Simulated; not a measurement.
Cu3O2: relaxation of cell and atoms with PBEsol

Crystal: Cu3O2.

```
CELL_PARAMETERS angstrom
-2.02298 2.02298 3.67362
2.02298 -2.02298 3.67362
2.02298 2.02298 -3.67362
ATOMIC_POSITIONS crystal
Cu 0.00000 0.00000 0.00000
Cu 0.75000 0.25000 0.50000
Cu 0.25000 0.75000 0.50000
O 0.50000 0.00000 0.50000
O 0.00000 0.50000 0.50000
```

The cell comes from a database or a generator and needn't be the stable form of this composition.

```yaml
Program: an electronic-structure code
Task: relaxation of cell and atoms
Functional: PBEsol
Potentials_or_basis: built-in PAW
Cutoff: "420 eV (not typed: the program's choice for these potentials)"
k_mesh: 9 × 9 × 9
Occupations: fermi-dirac, width 0.05 eV
Spin: no spin polarisation
Target_pressure: 5 GPa
Target_pressure_GPa: 5
```

| Quantity | Value |
| --- | --- |
| Relaxed volume | 11.01 Å³/atom |
| Relaxed cell | a = 4.551 Å, b = 4.551 Å, c = 4.551 Å, α = 129.27°, β = 129.27°, γ = 74.58° |
| Space group after relaxing (to 0.05 Å) | I4/mmm (No. 139) |
| Energy change on relaxing (the enthalpy is what falls) | -4.7 meV/atom |
| Ionic steps | 7 |
| Pressure after relaxing | 5.0 GPa |
| Band gap on the k mesh | none (metal or under the smearing width) |

Step by step:
| step | energy change (eV) | largest force (eV/Å) | volume (Å³) |
| --- | --- | --- | --- |
| 1 | 0.0000 | 0.0000 | 60.14 |
| 2 | -0.0616 | 0.0000 | 57.52 |
| 3 | -0.0258 | 0.0000 | 54.75 |
| 4 | -0.0387 | 0.0000 | 55.17 |
| 5 | -0.0272 | 0.0000 | 55.17 |
| 6 | -0.0240 | 0.0000 | 55.05 |
| 7 | -0.0237 | 0.0000 | 55.05 |

Final structure:
```yaml
crystal:
  lattice:
    - [-1.94957, 1.94957, 3.62072]
    - [1.94957, -1.94957, 3.62072]
    - [1.94957, 1.94957, -3.62072]
  atoms:
    - { symbol: Cu, position: [0.00000, 0.00000, 0.00000] }
    - { symbol: Cu, position: [0.75000, 0.25000, 0.50000] }
    - { symbol: Cu, position: [0.25000, 0.75000, 0.50000] }
    - { symbol: O, position: [0.50000, 0.00000, 0.50000] }
    - { symbol: O, position: [0.00000, 0.50000, 0.50000] }
```

Levels at points of the mesh, in eV from the Fermi level:
```csv
k point,band 32,band 33,band 34,band 35,band 36,band 37,band 38,band 39
"(0.00, 0.00, 0.00)",-1.55,-0.98,-0.98,0.45,0.52,5.14,5.14,7.26
```

Wall time 12 s on 2 threads of AMD EPYC 9R45 96-Core Processor (Zen 5), on a shared host, peak memory 0.53 GiB.

Caveat: the plane-wave basis is chosen anew once the cell has moved, so the energies of steps on either side of that aren't comparable; the pressure holds a Pulay correction of +0.5 GPa for the finite cutoff; an odd number of electrons without spin polarisation forces a metal; a magnetic or distorted state may lie lower; the run has no spin polarisation; semilocal functionals often make such compounds metallic where correlation or magnetic order opens a gap, which also shifts bond lengths; the PAW data sets come from PBE, with cores solved anew for the run's functional, which leaves a small shift of forces and pressure. With open d or f shells a metallic result of PBEsol can be an artefact of self-interaction; +U or a hybrid may open a gap.
